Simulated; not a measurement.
# Cl on a LiMg(110) slab cut from the Pm-3m phase: a line through an energy map, part 2 of 2

Aim: follow the energy of Cl on a LiMg(110) slab cut from the Pm-3m phase (6 atoms of substrate and one adsorbate in a 1 × 1 cell) along one coordinate, position of Cl7 along the second surface vector, from above Li5, with the other held at position of Cl7 along the first surface vector, from above Li5 = 0.500.

DFT PBE+D3(BJ), scalar-relativistic, plane waves, PAW. Earlier steps stand in the parts before.

### Step 8. Grid point (4/8, 5/10) of the map's two axes

input.yaml reads:

```yaml
crystal:
  lattice:
    - [3.3471815451, 0.0, 0.0]
    - [0.0, 4.7336295368, 0.0]
    - [0.0, 0.0, 21.9371466996]
  atoms:
    - { symbol: Li, position: [0.0, 0.5, 0.1823391189] }
    - { symbol: Mg, position: [0.5, 0.0, 0.1823391189] }
    - { symbol: Li, position: [0.0, 0.0, 0.2844533007] }
    - { symbol: Mg, position: [0.5, 0.5, 0.2928072266] }
    - { symbol: Li, position: [0.0, 0.5, 0.4073978636] }
    - { symbol: Mg, position: [0.5, 0.0, 0.3894931673] }
    - { symbol: Cl, position: [0.5, 1.0, 0.507684379] }
basis:
  ecutwfc: 420
kpoints:
  mp_grid: { grid: [8, 6, 1] }
hamiltonian:
  xc: pbe
  dispersion: d3bj
scf:
  occupations: { method: gaussian, width: 0.1 }
output:
  forces: true
  eigenvalues: true
  write_density: true
  write_potential: true
  elf: true
  volumetric_format: npy
efield:
  axis: 3
  dipole_correction: true
  ramp_width: 0.04
```

Launch:

```bash
$ dft run input.yaml --threads 1 --pin off --max-ram 3072MiB --backend cpu --events-out ev --progress --plain --runs-dir out
```

Standard output:

```text
[... 36 lines left out ...]
SCF 1 converged in 7 iterations: F = -7466.994230 eV  dr2 = 8.13e-8
WARN: The output density's exchange-correlation potential varies sharply where the density is thin. Do not read a vacuum level from v_tot or v_xc, or from such a field of the output density. On a cell that repeats whose density bears no net charge and no dipole along the vacuum's axis use v_es (v_loc + v_h of the components); under efield.dipole_correction with no amplitude use v_es + v_field, which holds any external_charges[].barrier, or the levels of the report's work_function block, which leave it out; under a non-zero efield.amplitude the vacuum is tilted and has no level; on a cell that repeats and bears such a dipole with no correction it is tilted too, and efield.dipole_correction with no amplitude gives each side of its ramp a level where efield: is served; in a cell that repeats whose density bears a net charge (total_charge, or a fill off its count) it is curved and has none; of a slab under crystal.periodic whose density bears no net charge use v_es, which has a level on each side, short of where the two are joined; of another it falls or rises all the way out and has none; of a slab beside external_charges read slab_vacuum_level instead, which it has where they leave it neutral. The grid or the basis barely resolves most such structure, and the values can differ between equally converged runs; as a rule a tighter scf.convergence.dr2_threshold does not remove it. Where the density itself ripples (under the LDA too) a higher basis.ecutwfc lessens it. The files hold the spikes' plane waves up to the density's cutoff. Files: v_tot_of_output_density and the like, and their columns of v_z.tsv (output.write_potential); v_xc_of_output_density and the like, and their columns of v_comp_z.tsv (output.write_potential_components). Measured: with its Gaussian average of σ = 0.25 Å subtracted twice, the exchange-correlation potential is over 0.1 eV at 72 of the grid points where the equally averaged density (valence and model cores) is under 1e-3 e/Å³, and 0.612 eV at the most among them, at an averaged density of 9.7e-4 e/Å³. The input density's (outcome.potential() and, of a run that writes arrays, v_tot and v_xc) is over 0.1 eV, so measured, at 105 points of its own thin density, 0.613 eV at the most. See output.write_potential in the manual, Limitations
SCF converged after 7 iterations
Free energy (F): -7466.994230 eV
Harris-Foulkes:  -7466.994230 eV  (|F-HF|=1.06e-8)
Internal energy: -7466.985091 eV  (E = F + TS)
E sigma→0 (E₀):  -7466.989660 eV
Entropy (-TS):   -0.009139 eV (-1.306 meV/atom)
Fermi energy:    -1.767031 eV
Dipole field:    D = -0.148535 V/Å  (p = -0.285312 e·Å, saw-weighted, corrected)
Work function:   Φ+ = 7.1415 eV   Φ− = 3.8831 eV
Levels:          The Fermi level and band energies are counted from a zero that moves with the ramp; work functions are not
--- Per-component energies (eV) ---
  E_band       = -1637.546939
  E_kinetic    = 448.137674
  E_local      = -22255.778003  (includes V_loc(G=0)·N_el)
  E_nonlocal   = 216.397537
  E_hartree    = 10173.380475
  E_xc         = -221.929568
  E_vxc        = -269.942002  (∫ρ·V_xc dr)
  E_paw        = -1599.849986  (= ΣΔE_a)
  E_vpaw       = -119.741172  (= ΣTr[D̂ρ^β])
  E_aug_tail   = 0.000125  (compensation charges beyond the density's cutoff)
  E_efield     = 0.021189  (sawtooth field / dipole correction)
  E_vefield    = -3.371750  (∫n·V_field dr)
  E_ewald      = 5773.888301
  E_disp       = -1.252836  (pairwise vdW)
  E_smearing   = -0.009139  (= −TS)
  E_closure    = -0.000000  (closes the sum)
  Σ components = -7466.994230   (vs F -7466.994230, Δ=0.00e0)
--- Forces (eV/Å), atoms counted from 1 ---
  atom   1  Li     0.00000000    -0.00000000    -0.02622496
  atom   2  Mg     0.00000000     0.00000000    -0.06666869
  atom   3  Li    -0.00000000     0.00000000     0.14933387
  atom   4  Mg    -0.00000000     0.00000000     0.02548566
  atom   5  Li    -0.00000000     0.00000000     0.84594683
  atom   6  Mg    -0.00000000    -0.00000000     1.23638386
  atom   7  Cl     0.00000000    -0.00000000    -2.16423479
  max |Σ_I F_I| component: 2.18e-5 eV/Å
--- Band table (eV; the first three rows and the last of 20) ---
  k-point 0: bands = ["-77.7751", "-77.6716", "-77.4810", "-48.6963", "-48.1777", "-47.8422", "-44.5523", "-44.5310", "-44.5028", "-44.4505", "-44.4473", "-44.3768", "-44.2382", "-44.2363", "-44.2238", "-15.3215", "-7.2125", "-5.8915", "-4.3948", "-3.4110", "-2.8520", "-1.9759", "-1.8847", "-0.5024", "-0.4843", "0.0599", "1.2227", "1.6745", "1.7911", "2.7580"]
  k-point 1: bands = ["-77.7751", "-77.6716", "-77.4810", "-48.6963", "-48.1777", "-47.8422", "-44.5523", "-44.5310", "-44.5028", "-44.4505", "-44.4473", "-44.3768", "-44.2382", "-44.2362", "-44.2238", "-15.3168", "-7.0534", "-5.7661", "-4.4034", "-3.5765", "-3.1503", "-2.4745", "-1.8805", "-1.4789", "-0.2564", "0.8320", "1.3220", "1.8099", "2.4455", "2.9476"]
  k-point 2: bands = ["-77.7751", "-77.6716", "-77.4810", "-48.6963", "-48.1777", "-47.8423", "-44.5523", "-44.5309", "-44.5028", "-44.4505", "-44.4473", "-44.3769", "-44.2382", "-44.2362", "-44.2238", "-15.3073", "-6.5807", "-5.4422", "-4.8462", "-3.8692", "-3.8142", "-2.7150", "-2.0751", "-1.8721", "-0.3630", "0.1728", "1.7679", "2.3248", "3.5686", "3.6374"]
  k-point 19: bands = ["-77.7746", "-77.6711", "-77.4805", "-48.6942", "-48.1754", "-47.8398", "-44.5516", "-44.5302", "-44.5123", "-44.4568", "-44.4497", "-44.3761", "-44.2478", "-44.2354", "-44.2230", "-14.9479", "-4.2368", "-3.9680", "-3.4269", "-3.1999", "-2.8475", "-2.6094", "-2.3341", "-1.9187", "-1.7853", "-0.8404", "0.5746", "1.2882", "1.3447", "2.0328"]
```

It took 38 s on 1 thread of Intel Xeon at 2.50GHz (Skylake/Cascade Lake), shared host; peak memory 0.53 GiB.

This gives work function 7.14 eV (top face), 3.88 eV (bottom face); dipole along +c -0.285 e·Å per cell.

Plane-averaged electrostatic potential energy of an electron across the slab, counted from the Fermi level:

(z (Å), V (eV)): (0.00, 3.88), (0.29, 3.87), (0.58, 3.86), (1.17, 3.81), (1.46, 3.74), (1.75, 3.62), (2.05, 3.39), (2.34, 3.00), (2.63, 2.32), (3.22, -0.57), (3.51, -3.98), (3.80, -8.01), (4.09, -8.72), (4.39, -5.22), (4.97, 0.54), (5.26, 0.80), (5.56, -0.31), (5.85, -3.35), (6.14, -7.33), (6.43, -8.59), (7.02, -1.66), (7.31, 0.21), (7.60, 0.45), (7.90, -0.90), (8.19, -4.26), (8.77, -8.24), (9.07, -5.35), (9.36, -1.81), (9.65, 1.10), (9.94, 2.87), (10.53, 2.18), (10.82, 0.07), (11.11, -0.73), (11.41, 0.37), (11.70, 3.04), (11.99, 5.61), (12.58, 6.94), (12.87, 7.07), (13.16, 7.11), (13.45, 7.13), (13.75, 7.14), (14.33, 7.14), (14.62, 7.14), (14.92, 7.14), (15.21, 7.14), (15.50, 7.14), (15.79, 7.14), (16.38, 7.14), (16.67, 7.14), (16.96, 7.14)

Density in a lattice plane of the grid's cell (edges 3.35 and 21.94 Å, at 0.000 of the third edge), which holds Mg and Li and Cl.

Values in e/Å³, 12 rows by 6 columns:
```
 0.00  0.00  0.00  0.00  0.00  0.00
 0.00  0.00  0.00  0.00  0.00  0.00
 0.00  0.00  0.00  0.00  0.00  0.00
 0.00  0.00  0.00  0.00  0.00  0.00
 0.00  0.01  0.02  0.03  0.02  0.01
 0.07  0.34  1.68  0.41  1.68  0.34
 0.06  0.07  0.29  2.13  0.29  0.07
 0.08  0.08  0.10  0.11  0.10  0.08
 0.13  0.08  0.08  0.09  0.08  0.08
 0.10  0.11  1.32 12.45  1.32  0.11
 0.01  0.01  0.01  0.01  0.01  0.01
 0.00  0.00  0.00  0.00  0.00  0.00
```
Columns run along the first of these edges and rows up along the second, over one cell in 6 and 12 even steps from the bottom left corner. Atoms in the plane (fractional): Mg at (0.50, 0.18), Li at (0.00, 0.28), Mg at (0.50, 0.39), Cl at (0.50, 0.51).

ELF in the same plane.

Ten even steps from ' ' (0.00) to '@' (0.90):
```
            
            
            
            
            
            
            
    ......  
  ++%%@@%%++
  %%@@--@@%%
  ::**##**::
**..------..
****......**
@@..--++--..
  ..==++==..
%%--::==::--
@@**  ::  **
**++++++++++
....      ..
            
```
Columns run along the first of these edges and rows up along the second, over one cell in 6 and 20 even steps from the bottom left corner. Atoms in the plane (fractional): Mg at (0.50, 0.18), Li at (0.00, 0.28), Mg at (0.50, 0.39), Cl at (0.50, 0.51).

Both are smooth fields of the valence electrons: close to the nuclei they are not physical.

The highest ELF values outside the cores: 0.90 in the shell around Cl, 0.8 Å from Cl; 0.85 between the atoms, 1.8 Å from Mg.

### Step 9. What came out

The summary covers parts 1 to 2.

```
position of Cl7 along the second surface vector, from above Li5  step  energy (meV)  slope (meV per unit fraction)  work function of the top face (eV)  dipole moment (e·Å)
                                                            0.0     3           159                              0                               7.312               −0.305
                                                            0.1     4           136                           −433                               7.297               −0.304
                                                            0.2     5            82                           −586                               7.251               −0.300
                                                            0.3     6            30                           −398                               7.199               −0.294
                                                            0.4     7           4.9                           −122                               7.158               −0.288
                                                            0.5     8             0                              0                               7.141               −0.285
                                                            0.6     –           4.9                            122                               7.158               −0.288
                                                            0.7     –            30                            398                               7.199               −0.294
                                                            0.8     –            82                            586                               7.251               −0.300
                                                            0.9     –           136                            433                               7.297               −0.304
```

Energies count from the lowest point of the line. Rows without a step come from runs not printed here or follow by symmetry. Slopes come from the forces (and the stress, where the cell changes), not from differences of energies.

**Reading.** The lowest point of the line is at 0.5. Energies and slopes round the minimum, fitted together, put the minimum at 0.50, with a curvature of about 730 meV per (unit fraction)². The highest point computed, at 0.0, lies 159 meV above the lowest. This is one cut through a surface in two coordinates; it holds the lowest point sampled, which need not be a minimum. The host is rigid and the atom is kept to this plane, so wells and barriers of the map are not those of diffusion. Spin polarisation is off in the runs that give these values; a magnetic solution could lie lower.
